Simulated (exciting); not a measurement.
# ZrZn (Pm-3m) in exciting: further runs

One crystal, ZrZn, is run at these levels: AM05, LDA-PZ; tasks: real-space fields, density of states.

Program: exciting sodium. These are calculated values, not measurements. Logs are shortened: lines on timing, memory, paths and dates and some standing lists are left out, and cuts for length are marked.

## Step 1: Starting point

It takes space group Pm-3m (No. 221, cubic). The conventional cell has a = 3.323 Å, b = 3.323 Å, c = 3.323 Å, α = 90.00°, β = 90.00°, γ = 90.00°. Around Zr (site symmetry m-3m) lie 8 Zn at 2.88 Å. Zn (site symmetry m-3m) is surrounded by 8 Zr at 2.88 Å.

The cell comes from a database or a generator and needn't be the stable form of this composition.

## Step 2: Real-space fields, AM05 (atoms moved at random, drawn with an rms of 0.1 Å)

Input file input.xml:

```xml
<input>
  <title>ZrZn</title>
  <structure speciespath="./" tshift="false" cartesian="true">
    <crystal scale="6.2801252804">
      <basevect>0.999999999999 0.000000000000 0.000000000000</basevect>
      <basevect>0.000000000000 0.999999999999 0.000000000000</basevect>
      <basevect>0.000000000000 0.000000000000 0.999999999999</basevect>
    </crystal>
    <species speciesfile="Zr.xml" rmt="2.3">
      <atom coord="3.130184003131 3.304545401415 3.185763111862"/>
    </species>
    <species speciesfile="Zn.xml" rmt="2">
      <atom coord="0.220112110953 0.034044559145 0.080530046470"/>
    </species>
  </structure>
  <groundstate do="fromscratch" ngridk="4 4 4" rgkmax="8" gmaxvr="14" lmaxapw="10" lmaxmat="10" lmaxvr="8" stype="Fermi Dirac" swidth="0.00367493" nempty="14" ValenceRelativity="iora*" epsengy="1e-05" epspot="1e-05" maxscl="60" outputlevel="high">
    <libxc exchange="XC_GGA_X_AM05" correlation="XC_GGA_C_AM05"/>
  </groundstate>
  <properties>
    <chargedensityplot>
      <plot3d>
        <box grid="17 17 17">
          <origin coord="0 0 0"/>
          <point coord="1 0 0"/>
          <point coord="0 1 0"/>
          <point coord="0 0 1"/>
        </box>
      </plot3d>
    </chargedensityplot>
    <elfplot>
      <plot3d>
        <box grid="17 17 17">
          <origin coord="0 0 0"/>
          <point coord="1 0 0"/>
          <point coord="0 1 0"/>
          <point coord="0 0 1"/>
        </box>
      </plot3d>
    </elfplot>
    <exccplot>
      <plot3d>
        <box grid="17 17 17">
          <origin coord="0 0 0"/>
          <point coord="1 0 0"/>
          <point coord="0 1 0"/>
          <point coord="0 0 1"/>
        </box>
      </plot3d>
    </exccplot>
  </properties>
</input>
```

Potentials or basis: all-electron LAPW+lo, shipped species files, valence relativity iora*.

Command:

```bash
$ OMP_NUM_THREADS=1 exciting_smp
```

INFO.OUT:

```text
================================================================================
EXCITING SODIUM started
[... 10 lines left out ...]

 Lattice vectors (cartesian) :
      6.2801252804      0.0000000000      0.0000000000
      0.0000000000      6.2801252804      0.0000000000
      0.0000000000      0.0000000000      6.2801252804

 Reciprocal lattice vectors (cartesian) :
      1.0004872557      0.0000000000      0.0000000000
      0.0000000000      1.0004872557      0.0000000000
      0.0000000000      0.0000000000      1.0004872557

 Unit cell volume                           :     247.6879748705
 Brillouin zone volume                      :       1.0014624794

 Species :    1 (Zr)
     parameters loaded from                 :    Zr.xml
     name                                   :    zirconium
     nuclear charge                         :     -40.00000000
     electronic charge                      :      40.00000000
     atomic mass                            :  166291.17910000
     muffin-tin radius                      :       2.30000000
     # of radial points in muffin-tin       :     400

     atomic positions (cartesian) :
       1 :   3.13018400  3.30454540  3.18576311

 Species :    2 (Zn)
     parameters loaded from                 :    Zn.xml
     name                                   :    zinc
     nuclear charge                         :     -30.00000000
     electronic charge                      :      30.00000000
     atomic mass                            :  119198.67800000
     muffin-tin radius                      :       2.00000000
     # of radial points in muffin-tin       :     350

     atomic positions (cartesian) :
       1 :   0.22011211  0.03404456  0.08053005

 Total number of atoms per unit cell        :       2

 Spin treatment                             :    spin-unpolarised

 Number of Bravais lattice symmetries       :      48
 Number of crystal symmetries               :       1

 k-point grid                               :       4    4    4
 Total number of k-points                   :      64
 k-point set is reduced with crystal symmetries

 R^MT_min * |G+k|_max (rgkmax)              :       8.00000000
 Species with R^MT_min                      :       2 (Zn)
 Maximum |G+k| for APW functions            :       4.00000000
 Maximum |G| for potential and density      :      14.00000000
 Polynomial order for pseudochg. density    :       9

 G-vector grid sizes                        :      30    30    30
 Total number of G-vectors                  :   11459

 Maximum angular momentum used for
     APW functions                          :      10
     computing H and O matrix elements      :      10
     potential and density                  :       8
     inner part of muffin-tin               :       2

 Total nuclear charge                       :     -70.00000000
 Total electronic charge                    :      70.00000000
 Total core charge                          :      40.00000000
 Total valence charge                       :      30.00000000

 Effective Wigner radius, r_s               :       0.94530675

 Number of empty states                     :      14
 Total number of valence states             :      30

 Maximum Hamiltonian size                   :     305
 Maximum number of plane-waves              :     280
 Total number of local-orbitals             :      25

 Exchange-correlation type                  :     100
     libxc; exchange: Armiento & Mattsson 05; correlation: Armiento & Mattsson 05 (see libxc for references)

 Smearing scheme                            :    Fermi-Dirac
 Smearing width                             :       0.00367493

 Using multisecant Broyden potential mixing
[... 6 lines left out ...]
* Groundstate module started                                                   *
********************************************************************************
 Output level for this task is set to high

++++++++++++++++++++++++++++++++++++++++++++++++++++++++++++++++++++++++++++++++
[... 33 lines left out ...]
 Coulomb potential energy                   :     -8454.98591318
 xc potential energy                        :      -237.30607443
 Hartree energy                             :      1688.19533251
 Electron-nuclear energy                    :    -11831.37657820
 Nuclear-nuclear energy                     :      -606.31061155
 Madelung energy                            :     -6521.99890065
 Core-electron kinetic energy               :         0.00000000
[... 462 lines left out ...]
++++++++++++++++++++++++++++++++++++++++++++++++++++++++++++++++++++++++++++++++
+ SCF iteration number :   15                                                  +
++++++++++++++++++++++++++++++++++++++++++++++++++++++++++++++++++++++++++++++++
 Total energy                               :     -5389.07386233
 _______________________________________________________________
 Fermi energy                               :         0.34044890
 Kinetic energy                             :      5540.02703261
 Coulomb energy                             :    -10749.45666379
 Exchange energy                            :      -173.75347173
 Correlation energy                         :        -5.89075942
 Sum of eigenvalues                         :     -3151.75796443
 Effective potential energy                 :     -8691.78499704
 Coulomb potential energy                   :     -8454.45979161
 xc potential energy                        :      -237.32520542
 Hartree energy                             :      1688.68626063
 Electron-nuclear energy                    :    -11831.83231288
 Nuclear-nuclear energy                     :      -606.31061155
 Madelung energy                            :     -6522.22676799
 Core-electron kinetic energy               :         0.00000000

 DOS at Fermi energy (states/Ha/cell)       :        48.00159088

 Electron charges :
     core                                   :        40.00000000
     core leakage                           :         0.00088823
     valence                                :        30.00000000
     interstitial                           :         4.63029240
     charge in muffin-tin spheres :
                  atom     1    Zr          :        37.20078189
                  atom     2    Zn          :        28.16892571
     total charge in muffin-tins            :        65.36970760
     total charge                           :        70.00000000

 RMS change in effective potential (target) :  0.117072E-07  ( 0.100000E-04)
 Absolute change in total energy   (target) :  0.257209E-05  ( 0.100000E-04)
 Charge distance                   (target) :  0.565521E-08  ( 0.100000E-04)

++++++++++++++++++++++++++++++++++++++++++++++++++++++++++++++++++++++++++++++++
| Convergency criteria checked for the last 2 iterations                       +
| Convergence targets achieved. Performing final SCF iteration                 +
++++++++++++++++++++++++++++++++++++++++++++++++++++++++++++++++++++++++++++++++
 Total energy                               :     -5389.07386230
 _______________________________________________________________
 Fermi energy                               :         0.34044890
 Kinetic energy                             :      5540.02703275
 Coulomb energy                             :    -10749.45666389
 Exchange energy                            :      -173.75347174
 Correlation energy                         :        -5.89075942
 Sum of eigenvalues                         :     -3151.75796446
 Effective potential energy                 :     -8691.78499720
 Coulomb potential energy                   :     -8454.45979178
 xc potential energy                        :      -237.32520543
 Hartree energy                             :      1688.68626057
 Electron-nuclear energy                    :    -11831.83231291
 Nuclear-nuclear energy                     :      -606.31061155
 Madelung energy                            :     -6522.22676800
 Core-electron kinetic energy               :         0.00000000

 DOS at Fermi energy (states/Ha/cell)       :        48.00158698

 Electron charges :
     core                                   :        40.00000000
     core leakage                           :         0.00088823
     valence                                :        30.00000000
     interstitial                           :         4.63029242
     charge in muffin-tin spheres :
                  atom     1    Zr          :        37.20078184
                  atom     2    Zn          :        28.16892574
     total charge in muffin-tins            :        65.36970758
     total charge                           :        70.00000000

++++++++++++++++++++++++++++++++++++++++++++++++++++++++++++++++++++++++++++++++
[... 9 lines left out ...]
| EXCITING SODIUM stopped                                                      =
================================================================================
```

Run time: 2.6 min. Hardware: 1 thread of Arm Neoverse V1, shared host; peak memory 0.13 GiB.

What came out:

```
Band gap on the k mesh                            : none (metal or under the smearing width)
All electrons inside the program's atomic spheres : Zr 37.20; Zn 28.17 (radii Zr 2.3, Zn 2.0 bohr)
Density of states at the Fermi level              : 1.76 states/eV per cell
```

Levels at points of the mesh, in eV from the Fermi level:
| k point | band 12 | band 13 | band 14 | band 15 | band 16 | band 17 | band 18 | band 19 |
| --- | --- | --- | --- | --- | --- | --- | --- | --- |
| (0.00, 0.00, 0.00) | -7.06 | -7.06 | -1.03 | -0.99 | 3.37 | 3.38 | 3.40 | 5.44 |
| (0.50, 0.00, 0.00) | -7.03 | -4.44 | -4.11 | -0.70 | 0.61 | 0.62 | 3.46 | 5.08 |
| (0.00, 0.50, 0.00) | -7.03 | -4.39 | -4.16 | -0.70 | 0.60 | 0.64 | 3.47 | 5.06 |
| (0.50, 0.50, 0.00) | -6.84 | -4.46 | -0.72 | -0.39 | -0.17 | 1.96 | 1.99 | 4.77 |
| (0.00, 0.00, 0.50) | -7.03 | -4.35 | -4.19 | -0.70 | 0.60 | 0.64 | 3.47 | 5.05 |
| (0.50, 0.00, 0.50) | -6.84 | -4.47 | -0.69 | -0.39 | -0.20 | 1.96 | 1.99 | 4.77 |
| (0.00, 0.50, 0.50) | -6.84 | -4.49 | -0.60 | -0.39 | -0.30 | 1.98 | 1.99 | 4.77 |
| (0.50, 0.50, 0.50) | -6.83 | -2.88 | -2.84 | -2.83 | 0.36 | 4.90 | 4.91 | 5.68 |

Caveat: the k mesh is coarse (spacing up to 0.47 Å⁻¹), so the values aren't converged.

## Step 3: Density of states, LDA-PZ

Input file run_exciting.py:

```python
import subprocess
import xml.etree.ElementTree as ET
from ase.io import read
from ase.units import Bohr

atoms = read("ZrZn.cif")
import spglib
from ase import Atoms
cell, positions, numbers = spglib.find_primitive((atoms.cell[:], atoms.get_scaled_positions(), atoms.numbers), symprec=1e-5)
atoms = Atoms(numbers, cell=cell, scaled_positions=positions, pbc=True)
rmt = {'Zr': 2.3, 'Zn': 2.0}  # bohr
tasks = """
<groundstate do="fromscratch" ngridk="8 8 8" rgkmax="8" gmaxvr="14" lmaxapw="10" lmaxmat="10" lmaxvr="8" xctype="LDA_PZ" stype="Gaussian" swidth="0.00367493" nempty="14" ValenceRelativity="iora*" epsengy="1e-05" epspot="1e-05" maxscl="60" outputlevel="low"/>
<properties>
  <dos nwdos="300" winddos="-0.8 0.6" inttype="tetra" ngrdos="100" nsmdos="2" lmirep="true"/>
  <chargedensityplot>
    <plot3d>
      <box grid="17 17 17">
        <origin coord="0 0 0"/>
        <point coord="1 0 0"/>
        <point coord="0 1 0"/>
        <point coord="0 0 1"/>
      </box>
    </plot3d>
  </chargedensityplot>
  <elfplot>
    <plot3d>
      <box grid="17 17 17">
        <origin coord="0 0 0"/>
        <point coord="1 0 0"/>
        <point coord="0 1 0"/>
        <point coord="0 0 1"/>
      </box>
    </plot3d>
  </elfplot>
  <exccplot>
    <plot3d>
      <box grid="17 17 17">
        <origin coord="0 0 0"/>
        <point coord="1 0 0"/>
        <point coord="0 1 0"/>
        <point coord="0 0 1"/>
      </box>
    </plot3d>
  </exccplot>
</properties>
"""

root = ET.Element("input")
ET.SubElement(root, "title").text = "ZrZn"
structure = ET.SubElement(root, "structure", speciespath="./", tshift="false")
crystal = ET.SubElement(structure, "crystal", scale="1.0")
for vector in atoms.cell / Bohr:
    ET.SubElement(crystal, "basevect").text = " ".join(f"{x:.12f}" for x in vector)
symbols = atoms.get_chemical_symbols()
for element in dict.fromkeys(symbols):
    species = ET.SubElement(structure, "species", speciesfile=element + ".xml", rmt=str(rmt[element]))
    for symbol, position in zip(symbols, atoms.get_scaled_positions(wrap=False)):
        if symbol == element:
            ET.SubElement(species, "atom", coord=" ".join(f"{x:.12f}" for x in position))
root.extend(ET.fromstring("<tasks>" + tasks + "</tasks>"))
ET.indent(root)
ET.ElementTree(root).write("input.xml")
subprocess.run(["exciting_smp"], check=True)
```

Input file ZrZn.cif:

```cif
data_ZrZn
_cell_length_a 3.32329918
_cell_length_b 3.32329918
_cell_length_c 3.32329918
_cell_angle_alpha 90.00000000
_cell_angle_beta 90.00000000
_cell_angle_gamma 90.00000000
_space_group_name_H-M_alt 'Pm-3m'
_space_group_name_Hall '-P 4 2 3'
_space_group_IT_number 221
loop_
_space_group_symop_operation_xyz
'x,y,z'
'-x,-y,-z'
'-y,x,z'
'y,-x,-z'
'-x,-y,z'
'x,y,-z'
'y,-x,z'
'-y,x,-z'
'x,-y,-z'
'-x,y,z'
'-y,-x,-z'
'y,x,z'
'-x,y,-z'
'x,-y,z'
'y,x,-z'
'-y,-x,z'
'z,x,y'
'-z,-x,-y'
'z,-y,x'
'-z,y,-x'
'z,-x,-y'
'-z,x,y'
'z,y,-x'
'-z,-y,x'
'-z,x,-y'
'z,-x,y'
'-z,-y,-x'
'z,y,x'
'-z,-x,y'
'z,x,-y'
'-z,y,x'
'z,-y,-x'
'y,z,x'
'-y,-z,-x'
'x,z,-y'
'-x,-z,y'
'-y,z,-x'
'y,-z,x'
'-x,z,y'
'x,-z,-y'
'-y,-z,x'
'y,z,-x'
'-x,-z,-y'
'x,z,y'
'y,-z,-x'
'-y,z,x'
'x,-z,y'
'-x,z,-y'
loop_
_atom_site_label
_atom_site_type_symbol
_atom_site_symmetry_multiplicity
_atom_site_Wyckoff_symbol
_atom_site_fract_x
_atom_site_fract_y
_atom_site_fract_z
_atom_site_occupancy
Zr1 Zr 1 b 0.5000000000 0.5000000000 0.5000000000 1
Zn1 Zn 1 a 0.0000000000 0.0000000000 0.0000000000 1
```

Potentials or basis: all-electron LAPW+lo, shipped species files, valence relativity iora*.

Command:

```bash
$ OMP_NUM_THREADS=1 python run_exciting.py
```

Run time: 99 s. Hardware: 1 thread of Arm Neoverse V1, shared host; peak memory 0.13 GiB.

It converged, with:

| Item | Value |
| --- | --- |
| Band gap on the k mesh | none (metal or under the smearing width) |
| Density of states at the Fermi level | 0.60 states/eV per cell |

Levels at points of the mesh, in eV from the Fermi level:
```tsv
k point	band 12	band 13	band 14	band 15	band 16	band 17	band 18	band 19
(0.00, 0.00, 0.00)	-7.04	-7.04	-0.90	-0.90	3.44	3.44	3.44	5.45
(0.50, 0.00, 0.00)	-7.00	-4.30	-4.09	-0.63	0.65	0.65	3.49	5.09
(0.50, 0.50, 0.00)	-6.82	-4.45	-0.43	-0.25	-0.25	2.04	2.04	4.81
(0.50, 0.50, 0.50)	-6.81	-2.75	-2.75	-2.75	0.23	4.95	4.95	5.91
```

States per cell in windows of 0.5 eV (zero at the Fermi level; states under -8 eV left out):
| from (eV) | total | Zn2 d | Zr1 d | Zn2 s | Zn2 p | Zr1 p | Zr1 s |
| --- | --- | --- | --- | --- | --- | --- | --- |
| -8.0 | 0.06 | 0.03 | 0.00 | 0.01 | 0.00 | 0.00 | 0.00 |
| -7.5 | 6.15 | 5.55 | 0.03 | 0.03 | 0.00 | 0.01 | 0.01 |
| -7.0 | 2.95 | 2.68 | 0.01 | 0.02 | 0.00 | 0.01 | 0.01 |
| -6.5 | 0.15 | 0.02 | 0.00 | 0.03 | 0.00 | 0.00 | 0.01 |
| -6.0 | 0.19 | 0.01 | 0.00 | 0.04 | 0.00 | 0.01 | 0.01 |
| -5.5 | 0.26 | 0.01 | 0.01 | 0.05 | 0.00 | 0.01 | 0.01 |
| -5.0 | 0.51 | 0.03 | 0.04 | 0.11 | 0.01 | 0.02 | 0.01 |
| -4.5 | 0.55 | 0.03 | 0.07 | 0.12 | 0.01 | 0.01 | 0.00 |
| -4.0 | 0.16 | 0.00 | 0.03 | 0.02 | 0.01 | 0.00 | 0.00 |
| -3.5 | 0.13 | 0.00 | 0.02 | 0.01 | 0.01 | 0.00 | 0.01 |
| -3.0 | 0.22 | 0.01 | 0.03 | 0.00 | 0.02 | 0.00 | 0.01 |
| -2.5 | 0.56 | 0.01 | 0.11 | 0.01 | 0.05 | 0.01 | 0.02 |
| -2.0 | 0.82 | 0.02 | 0.18 | 0.01 | 0.07 | 0.02 | 0.02 |
| -1.5 | 0.63 | 0.02 | 0.18 | 0.01 | 0.04 | 0.01 | 0.01 |
| -1.0 | 0.86 | 0.03 | 0.32 | 0.00 | 0.04 | 0.02 | 0.00 |
| -0.5 | 0.80 | 0.02 | 0.29 | 0.00 | 0.04 | 0.02 | 0.00 |
| 0.0 | 0.54 | 0.01 | 0.23 | 0.00 | 0.02 | 0.01 | 0.00 |
| 0.5 | 0.92 | 0.02 | 0.44 | 0.00 | 0.03 | 0.01 | 0.01 |
| 1.0 | 0.98 | 0.02 | 0.47 | 0.01 | 0.04 | 0.01 | 0.01 |
| 1.5 | 0.89 | 0.02 | 0.42 | 0.02 | 0.04 | 0.01 | 0.01 |
| 2.0 | 1.07 | 0.04 | 0.59 | 0.01 | 0.02 | 0.02 | 0.01 |
| 2.5 | 0.95 | 0.03 | 0.53 | 0.01 | 0.02 | 0.02 | 0.00 |
| 3.0 | 0.49 | 0.01 | 0.28 | 0.01 | 0.01 | 0.01 | 0.00 |
| 3.5 | 0.16 | 0.00 | 0.06 | 0.01 | 0.00 | 0.01 | 0.00 |
| 4.0 | 0.30 | 0.01 | 0.12 | 0.02 | 0.01 | 0.01 | 0.00 |
| 4.5 | 0.93 | 0.01 | 0.52 | 0.03 | 0.05 | 0.01 | 0.01 |
| 5.0 | 0.75 | 0.01 | 0.38 | 0.03 | 0.04 | 0.01 | 0.01 |
| 5.5 | 0.31 | 0.00 | 0.14 | 0.02 | 0.02 | 0.01 | 0.00 |
| 6.0 | 0.45 | 0.01 | 0.18 | 0.04 | 0.03 | 0.01 | 0.01 |
| 6.5 | 0.54 | 0.01 | 0.19 | 0.06 | 0.04 | 0.01 | 0.02 |
| 7.0 | 0.37 | 0.01 | 0.12 | 0.04 | 0.03 | 0.01 | 0.01 |
| 7.5 | 0.42 | 0.01 | 0.12 | 0.02 | 0.03 | 0.01 | 0.02 |

Caveat: the tetrahedron DOS on this energy grid can lose part of the weight of narrow d or f bands.
